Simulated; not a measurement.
# TaO3 (Pm-3m): reference runs

Aim: a first look at TaO3 with PBE, on the cell as given and on a disturbed one, and energy against volume gives the equilibrium volume and stiffness.

All numbers are computed with an electronic-structure code; they aren't measurements. Logs are shortened: lines on timing, memory, paths and dates and some standing lists are left out, and cuts for length are marked.

## (1) The structure

The structure is cubic, space group Pm-3m (No. 221). Conventional cell: a = 3.960 Å, b = 3.960 Å, c = 3.960 Å, α = 90.00°, β = 90.00°, γ = 90.00°. Ta (site symmetry m-3m) is surrounded by 6 O at 1.98 Å. Around O (site symmetry 4/mmm) lie 2 Ta at 1.98 Å.

The cell comes from a database or a generator and needn't be the stable form of this composition.

## (2) Single point, PBE

Input file input.yaml:

```yaml
crystal:
  lattice:
    - [3.96034437, 0.0, 0.0]
    - [0.0, 3.96034437, 0.0]
    - [0.0, 0.0, 3.96034437]
  atoms:
    - { symbol: Ta, position: [0.5, 0.5, 0.5] }
    - { symbol: O, position: [0.5, 0.0, 0.5] }
    - { symbol: O, position: [0.5, 0.5, 0.0] }
    - { symbol: O, position: [0.0, 0.5, 0.5] }
hamiltonian:
  xc: pbe
  pseudopotentials: { kind: paw }
kpoints:
  mp_grid: { grid: [7, 7, 7] }
scf:
  occupations: { method: fermi_dirac, width: 0.05 }
output:
  forces: true
  stress: true
  eigenvalues: true
```

Potentials or basis: built-in PAW.

The run is started by

```
$ dft run input.yaml --threads 2 --pin off --max-ram 5120MiB --backend cpu --events-out ev --progress --plain --runs-dir out
```

Output:

```text
Warning: RAYON_NUM_THREADS=2 ignored (pool sized by the plan → 2); use --threads N
Engine: dft, x86_64-unknown-linux-gnu
Pseudopotentials: kind: paw
Pseudopotential: Ta, paw, valence charge 13, recommended cutoff 420 eV (normal), Ta.paw
Pseudopotential: O, paw, valence charge 6, recommended cutoff 420 eV (normal), O.paw
Functional definition: PBE
  parameter kappa = 0.804
  parameter beta = 0.06672455060314922
  exchange = pbe_x(kappa = kappa, mu = beta*pi^2/3)
  correlation = pbe_c(beta = beta)
Crystal: 4 atoms, lattice volume = 62.115 Å³
Basis set: ecut = 420 eV, 1213 PW (Γ), exchange–correlation on 54×54×54 points (8 copies of the dense FFT grid, shifted against one another)
Bands: 20, of which v1, the nominal top of the filled ones, is band 16 counted from 1 (15 counted from 0)
Symmetry: 48 space group operations
Space group: Pm-3m (ITA 221), of the structure as read, at distance tolerance 4.0e-5 Å
k-points: 20 of 343
Non-local potential: Ta, projectors of the file, l = 0: 3, l = 1: 2, l = 2: 2, l = 3: 1
Non-local potential: O, projectors of the file, l = 0: 2, l = 1: 2, l = 2: 1
PAW form: soft (Blöchl's): semilocal exchange-correlation on the pseudo side does not see the compensation charge
PAW one-centre angular grid: Ta, 590 points (default); XC on 64 Gauss nodes
PAW one-centre angular grid: O, 110 points (default); XC on 64 Gauss nodes
Initial density: superposition of atomic densities (neutral atoms: chi_scale 0, normalization atom), corrected by the library's trained network
Initial wavefunctions: pseudopotential atomic-orbital guess
Functional: x = pbe(κ = 0.804, μ = 0.2195149727645171), c = pbe(β = 0.06672455060314922)
SCF iter   1: F=—  HF=-11636.129514 eV  |F-HF|=—  |Δ(HF+E_count)|=         —  Δρ=4.12e-3  dr2=7.97e-3  ethr=1.77e-3  ⟨swp⟩=5.8  Hψ=1952  notcnv=0
preconditioner: auto → LDOS  [metal: Δε(μ)=0.018 eV  Ē_g=11.383 eV  σ=0.050 eV  W_gap=0.09  n_scr=18 (ndim 8)  ℏωp=22.6 eV  f_vac=0.212  D(μ)=4.75/eV (n_scr^D=56)  β→1.0]
SCF iter   2: F=—  HF=-11636.129616 eV  |F-HF|=—  |Δ(HF+E_count)|=   1.02e-4  Δρ=2.96e-3  dr2=6.47e-3  ethr=2.57e-5  ⟨swp⟩=2.0  Hψ=842  notcnv=0
SCF iter   3: F=—  HF=-11636.128142 eV  |F-HF|=—  |Δ(HF+E_count)|=   1.47e-3  Δρ=5.94e-4  dr2=2.05e-4  ethr=2.09e-5  ⟨swp⟩=2.2  Hψ=694  notcnv=0
SCF iter   4: F=—  HF=-11636.128137 eV  |F-HF|=—  |Δ(HF+E_count)|=   5.22e-6  Δρ=1.22e-4  dr2=7.02e-6  ethr=6.63e-7  ⟨swp⟩=2.7  Hψ=634  notcnv=0
SCF iter   5: F=—  HF=-11636.129386 eV  |F-HF|=—  |Δ(HF+E_count)|=   1.25e-3  Δρ=2.58e-5  dr2=1.76e-7  ethr=2.26e-8  ⟨swp⟩=2.0  Hψ=709  notcnv=0
SCF iter   6: F=-11636.129386 eV  HF=-11636.129386 eV  |F-HF|=3.24e-10  |Δ(HF+E_count)|=   5.55e-8  Δρ=2.39e-6  dr2=2.70e-9  ethr=3.23e-10  ⟨swp⟩=5.0  Hψ=1536  notcnv=0
SCF 1 converged in 6 iterations: F = -11636.129386 eV  dr2 = 2.70e-9
SCF converged after 6 iterations
Free energy (F): -11636.129386 eV
Harris-Foulkes:  -11636.129386 eV  (|F-HF|=3.24e-10)
Internal energy: -11636.093533 eV  (E = F + TS)
E sigma→0 (E₀):  -11636.111459 eV
Entropy (-TS):   -0.035853 eV (-8.963 meV/atom)
Fermi energy:    3.950333 eV
--- Per-component energies (eV) ---
  E_band       = -349.289540
  E_kinetic    = 880.697368
  E_local      = -2572.152265  (includes V_loc(G=0)·N_el)
  E_nonlocal   = 158.447194
  E_hartree    = 941.654209
  E_xc         = -435.549683
  E_vxc        = -480.567774  (∫ρ·V_xc dr)
  E_paw        = -8870.023711  (= ΣΔE_a)
  E_vpaw       = -219.031264  (= ΣTr[D̂ρ^β])
  E_aug_tail   = 0.007239  (compensation charges beyond the density's cutoff)
  E_ewald      = -1739.173883
  E_smearing   = -0.035853  (= −TS)
  E_closure    = 0.000000  (closes the sum)
  Σ components = -11636.129386   (vs F -11636.129386, Δ=0.00e0)
--- Forces (eV/Å), atoms counted from 1 ---
  atom   1  Ta     0.00000000     0.00000000     0.00000000
  atom   2  O     -0.00000000    -0.00000000     0.00000000
  atom   3  O      0.00000000    -0.00000000    -0.00000000
  atom   4  O      0.00000000     0.00000000    -0.00000000
  max |Σ_I F_I| component: 4.21e-29 eV/Å
--- Stress (GPa, compression-positive) ---
       -1.133200       0.000000       0.000000
        0.000000      -1.133200       0.000000
       -0.000000       0.000000      -1.133200
  P = ⅓ Tr σ = -1.1332 GPa (-11.332 kbar)
--- Band table (eV; the first three rows and the last of 20) ---
  k-point 0: bands = ["-63.0993", "-29.6180", "-29.6180", "-29.6180", "-13.3438", "-12.6759", "-12.6759", "1.8292", "1.8292", "1.8292", "3.3510", "3.3510", "3.3510", "3.5382", "3.5382", "3.5382", "7.0054", "7.0054", "7.0054", "10.8890"]
  k-point 1: bands = ["-63.0992", "-29.6366", "-29.6174", "-29.6174", "-13.2651", "-12.6730", "-12.5506", "1.3500", "1.8271", "1.8271", "3.0438", "3.0702", "3.0702", "3.3063", "3.4914", "3.4914", "7.0170", "7.5538", "7.5538", "11.1819"]
  k-point 2: bands = ["-63.0990", "-29.6778", "-29.6157", "-29.6157", "-13.1572", "-12.6665", "-12.1606", "0.0207", "1.8133", "1.8133", "2.5387", "2.5422", "2.5422", "3.2090", "3.4866", "3.4866", "7.0432", "8.6371", "8.6371", "11.4117"]
  k-point 19: bands = ["-63.0981", "-29.7027", "-29.7026", "-29.7026", "-11.7462", "-11.7042", "-11.7042", "-1.0623", "-1.0623", "-0.9551", "0.1934", "0.2158", "0.2158", "4.2182", "4.2182", "4.2478", "10.8399", "10.8817", "10.8817", "13.7702"]
```

It took 3.2 s on 2 threads of Intel Xeon at 2.70GHz, shared host; peak memory 0.34 GiB.

Results:

| Quantity | Value |
| --- | --- |
| Free energy | -11636.1294 eV |
| Pressure | -1.1 GPa |
| Band gap on the k mesh | none (metal or under the smearing width) |

Caveat: the pressure holds a Pulay correction of +0.6 GPa for the finite cutoff; an odd number of electrons without spin polarisation forces a metal; a magnetic or distorted state may lie lower.

## (3) Single point, PBE (atoms moved at random, drawn with an rms of 0.05 Å)

Input file input.yaml:

```yaml
crystal:
  lattice:
    - [3.96034437, 0.0, 0.0]
    - [0.0, 3.96034437, 0.0]
    - [0.0, 0.0, 3.96034437]
  atoms:
    - { symbol: Ta, position: [0.494056, 0.501214, 0.497702] }
    - { symbol: O, position: [0.512995, 0.005463, 0.498872] }
    - { symbol: O, position: [0.505864, 0.494341, -0.002517] }
    - { symbol: O, position: [-0.004289, 0.50641, 0.502087] }
hamiltonian:
  xc: pbe
  pseudopotentials: { kind: paw }
kpoints:
  mp_grid: { grid: [7, 7, 7] }
scf:
  occupations: { method: fermi_dirac, width: 0.05 }
output:
  forces: true
  stress: true
  eigenvalues: true
```

Potentials or basis: built-in PAW.

The run is started by

```
$ dft run input.yaml --threads 2 --pin off --max-ram 5120MiB --backend cpu --events-out ev --progress --plain --runs-dir out
```

Output:

```text
Warning: RAYON_NUM_THREADS=2 ignored (pool sized by the plan → 2); use --threads N
Engine: dft, x86_64-unknown-linux-gnu
Pseudopotentials: kind: paw
Pseudopotential: Ta, paw, valence charge 13, recommended cutoff 420 eV (normal), Ta.paw
Pseudopotential: O, paw, valence charge 6, recommended cutoff 420 eV (normal), O.paw
Functional definition: PBE
  parameter kappa = 0.804
  parameter beta = 0.06672455060314922
  exchange = pbe_x(kappa = kappa, mu = beta*pi^2/3)
  correlation = pbe_c(beta = beta)
Crystal: 4 atoms, lattice volume = 62.115 Å³
Basis set: ecut = 420 eV, 1213 PW (Γ), exchange–correlation on 54×54×54 points (8 copies of the dense FFT grid, shifted against one another)
Bands: 20, of which v1, the nominal top of the filled ones, is band 16 counted from 1 (15 counted from 0)
Symmetry: 1 space group operations
Space group: P1 (ITA 1), of the structure as read, at distance tolerance 4.0e-5 Å
k-points: 172 of 343 (time reversal used)
Non-local potential: Ta, projectors of the file, l = 0: 3, l = 1: 2, l = 2: 2, l = 3: 1
Non-local potential: O, projectors of the file, l = 0: 2, l = 1: 2, l = 2: 1
PAW form: soft (Blöchl's): semilocal exchange-correlation on the pseudo side does not see the compensation charge
PAW one-centre angular grid: Ta, 590 points (default); XC on 64 Gauss nodes
PAW one-centre angular grid: O, 110 points (default); XC on 64 Gauss nodes
Initial density: superposition of atomic densities (neutral atoms: chi_scale 0, normalization atom), corrected by the library's trained network
Initial wavefunctions: pseudopotential atomic-orbital guess
Functional: x = pbe(κ = 0.804, μ = 0.2195149727645171), c = pbe(β = 0.06672455060314922)
[... 11 lines left out ...]
Free energy (F): -11636.114645 eV
Harris-Foulkes:  -11636.114645 eV  (|F-HF|=4.77e-8)
Internal energy: -11636.078842 eV  (E = F + TS)
E sigma→0 (E₀):  -11636.096743 eV
Entropy (-TS):   -0.035803 eV (-8.951 meV/atom)
Fermi energy:    3.955771 eV
--- Per-component energies (eV) ---
  E_band       = -349.191890
  E_kinetic    = 880.622610
  E_local      = -2571.043911  (includes V_loc(G=0)·N_el)
  E_nonlocal   = 158.440252
  E_hartree    = 941.171150
  E_xc         = -435.531616
  E_vxc        = -480.544631  (∫ρ·V_xc dr)
  E_paw        = -8870.006022  (= ΣΔE_a)
  E_vpaw       = -219.012325  (= ΣTr[D̂ρ^β])
  E_aug_tail   = 0.007247  (compensation charges beyond the density's cutoff)
  E_ewald      = -1739.738552
  E_smearing   = -0.035803  (= −TS)
  E_closure    = 0.000000  (closes the sum)
  Σ components = -11636.114645   (vs F -11636.114645, Δ=0.00e0)
--- Forces (eV/Å), atoms counted from 1 ---
  atom   1  Ta    -0.02125878     0.08430565    -0.01436216
  atom   2  O     -0.22199144    -0.23925071    -0.02642580
  atom   3  O     -0.15208506     0.13549377     0.09774443
  atom   4  O      0.39535948     0.01940626    -0.05691643
  max |Σ_I F_I| component: 4.50e-5 eV/Å
--- Stress (GPa, compression-positive) ---
       -1.211882      -0.002427       0.010557
       -0.002427      -1.353029      -0.007291
        0.010557      -0.007291      -1.291432
  P = ⅓ Tr σ = -1.2854 GPa (-12.854 kbar)
--- Band table (eV; the first three rows and the last of 172) ---
  k-point 0: bands = ["-63.1028", "-29.6216", "-29.6202", "-29.6194", "-13.3406", "-12.6681", "-12.6633", "1.8081", "1.8155", "1.8289", "3.3437", "3.3525", "3.3539", "3.5098", "3.5330", "3.5399", "7.0072", "7.0439", "7.0800", "10.8782"]
  k-point 1: bands = ["-63.1027", "-29.6388", "-29.6209", "-29.6187", "-13.2622", "-12.6605", "-12.5434", "1.3306", "1.8092", "1.8304", "3.0232", "3.0637", "3.1027", "3.3188", "3.4653", "3.4894", "7.0894", "7.5541", "7.5663", "11.1721"]
  k-point 2: bands = ["-63.1025", "-29.6799", "-29.6193", "-29.6171", "-13.1540", "-12.6540", "-12.1562", "0.0195", "1.8010", "1.8167", "2.5198", "2.5415", "2.5653", "3.2210", "3.4629", "3.4832", "7.1158", "8.6270", "8.6338", "11.4260"]
  k-point 171: bands = ["-63.1022", "-29.7104", "-29.6355", "-29.6343", "-12.8652", "-12.4835", "-11.7418", "-1.0596", "1.0446", "1.1924", "1.5999", "1.7259", "2.5066", "3.0951", "3.3992", "3.5505", "8.0099", "9.6495", "9.7145", "12.6267"]
```

It took 12 s on 2 threads of Intel Xeon at 2.70GHz, shared host; peak memory 0.51 GiB.

Results:

- Free energy: -11636.1146 eV
- Pressure: -1.3 GPa
- Largest force: 0.400 eV/Å
- Band gap on the k mesh: none (metal or under the smearing width)

Forces in eV/Å, atoms in the order of the input:
```
Ta  -0.021  0.084 -0.014
O   -0.222 -0.239 -0.026
O   -0.152  0.135  0.098
O    0.395  0.019 -0.057
```

Stress tensor (GPa, compression positive):
```
-1.21  0.00  0.01
 0.00 -1.35 -0.01
 0.01 -0.01 -1.29
```

Caveat: the pressure holds a Pulay correction of +0.6 GPa for the finite cutoff; an odd number of electrons without spin polarisation forces a metal; a magnetic or distorted state may lie lower. Spin-orbit coupling is left out, which matters for the levels of Ta.

## (4) Single point, PBE, 14.60 Å³/atom (volume scaled by 0.94)

Input file input.yaml:

```yaml
crystal:
  lattice:
    - [3.8794983306, 0.0, 0.0]
    - [0.0, 3.8794983306, 0.0]
    - [0.0, 0.0, 3.8794983306]
  atoms:
    - { symbol: Ta, position: [0.5, 0.5, 0.5] }
    - { symbol: O, position: [0.5, 0.0, 0.5] }
    - { symbol: O, position: [0.5, 0.5, 0.0] }
    - { symbol: O, position: [0.0, 0.5, 0.5] }
hamiltonian:
  xc: pbe
  pseudopotentials: { kind: paw }
kpoints:
  mp_grid: { grid: [7, 7, 7] }
scf:
  occupations: { method: fermi_dirac, width: 0.05 }
output:
  forces: true
  stress: true
  eigenvalues: true
```

The run is started by

```
$ dft run input.yaml --threads 2 --pin off --max-ram 5120MiB --backend cpu --events-out ev --progress --plain --runs-dir out
```

Wall time 1.2 s (2 threads of Intel Xeon at 2.70GHz, shared host); peak memory 0.34 GiB.

The run converged. Its results:

| Property | Result |
| --- | --- |
| Free energy | -11636.0129 eV |
| Pressure | 11.9 GPa |
| Band gap on the k mesh | none (metal or under the smearing width) |

Caveat: the pressure holds a Pulay correction of +0.6 GPa for the finite cutoff; an odd number of electrons without spin polarisation forces a metal; a magnetic or distorted state may lie lower.

## (5) Single point, PBE, 14.91 Å³/atom (volume scaled by 0.96)

Edit input.yaml of step 4 so:

```diff
@@ -2,5 +2,5 @@
   lattice:
-    - [3.8794983306, 0.0, 0.0]
-    - [0.0, 3.8794983306, 0.0]
-    - [0.0, 0.0, 3.8794983306]
+    - [3.9068196415, 0.0, 0.0]
+    - [0.0, 3.9068196415, 0.0]
+    - [0.0, 0.0, 3.9068196415]
   atoms:
@@ -21 +21,5 @@
   eigenvalues: true
+  write_density: true
+  write_potential: true
+  elf: true
+  volumetric_format: npy
```

The run is started by

```
$ dft run input.yaml --threads 2 --pin off --max-ram 5120MiB --backend cpu --events-out ev --progress --plain --runs-dir out
```

Run time: 1.6 s. Hardware: 2 threads of Intel Xeon at 2.70GHz, shared host; peak memory 0.34 GiB.

Results (log left out):

```
Free energy            : -11636.0856 eV
Pressure               : 7.1 GPa
Band gap on the k mesh : none (metal or under the smearing width)
```

Caveat: the pressure holds a Pulay correction of +0.6 GPa for the finite cutoff; an odd number of electrons without spin polarisation forces a metal; a magnetic or distorted state may lie lower.

## (6) Single point, PBE, 15.22 Å³/atom (volume scaled by 0.98)

Edit input.yaml of step 5 so:

```diff
@@ -2,5 +2,5 @@
   lattice:
-    - [3.9068196415, 0.0, 0.0]
-    - [0.0, 3.9068196415, 0.0]
-    - [0.0, 0.0, 3.9068196415]
+    - [3.9337640767, 0.0, 0.0]
+    - [0.0, 3.9337640767, 0.0]
+    - [0.0, 0.0, 3.9337640767]
   atoms:
@@ -21,5 +21 @@
   eigenvalues: true
-  write_density: true
-  write_potential: true
-  elf: true
-  volumetric_format: npy
```

Potentials or basis: built-in PAW.

The run is started by

```
$ dft run input.yaml --threads 2 --pin off --max-ram 5120MiB --backend cpu --events-out ev --progress --plain --runs-dir out
```

Wall time 2.9 s (2 threads of Intel Xeon at 2.70GHz, shared host); peak memory 0.34 GiB.

The run converged. Its results:

- Free energy: -11636.1234 eV
- Pressure: 2.7 GPa
- Band gap on the k mesh: none (metal or under the smearing width)

Caveat: the pressure holds a Pulay correction of +0.6 GPa for the finite cutoff; an odd number of electrons without spin polarisation forces a metal; a magnetic or distorted state may lie lower.

## (7) Single point, PBE, 15.53 Å³/atom

Edit input.yaml of step 6 so:

```diff
@@ -2,5 +2,5 @@
   lattice:
-    - [3.9337640767, 0.0, 0.0]
-    - [0.0, 3.9337640767, 0.0]
-    - [0.0, 0.0, 3.9337640767]
+    - [3.96034437, 0.0, 0.0]
+    - [0.0, 3.96034437, 0.0]
+    - [0.0, 0.0, 3.96034437]
   atoms:
```

The run is started by

```
$ dft run input.yaml --threads 2 --pin off --max-ram 5120MiB --backend cpu --events-out ev --progress --plain --runs-dir out
```

Wall time 1.2 s (2 threads of Intel Xeon at 2.70GHz, shared host); peak memory 0.34 GiB.

The run converged. Its results:

- Free energy: -11636.1294 eV
- Pressure: -1.1 GPa
- Band gap on the k mesh: none (metal or under the smearing width)

Caveat: the pressure holds a Pulay correction of +0.6 GPa for the finite cutoff; an odd number of electrons without spin polarisation forces a metal; a magnetic or distorted state may lie lower.

[end of part 1 of 2]
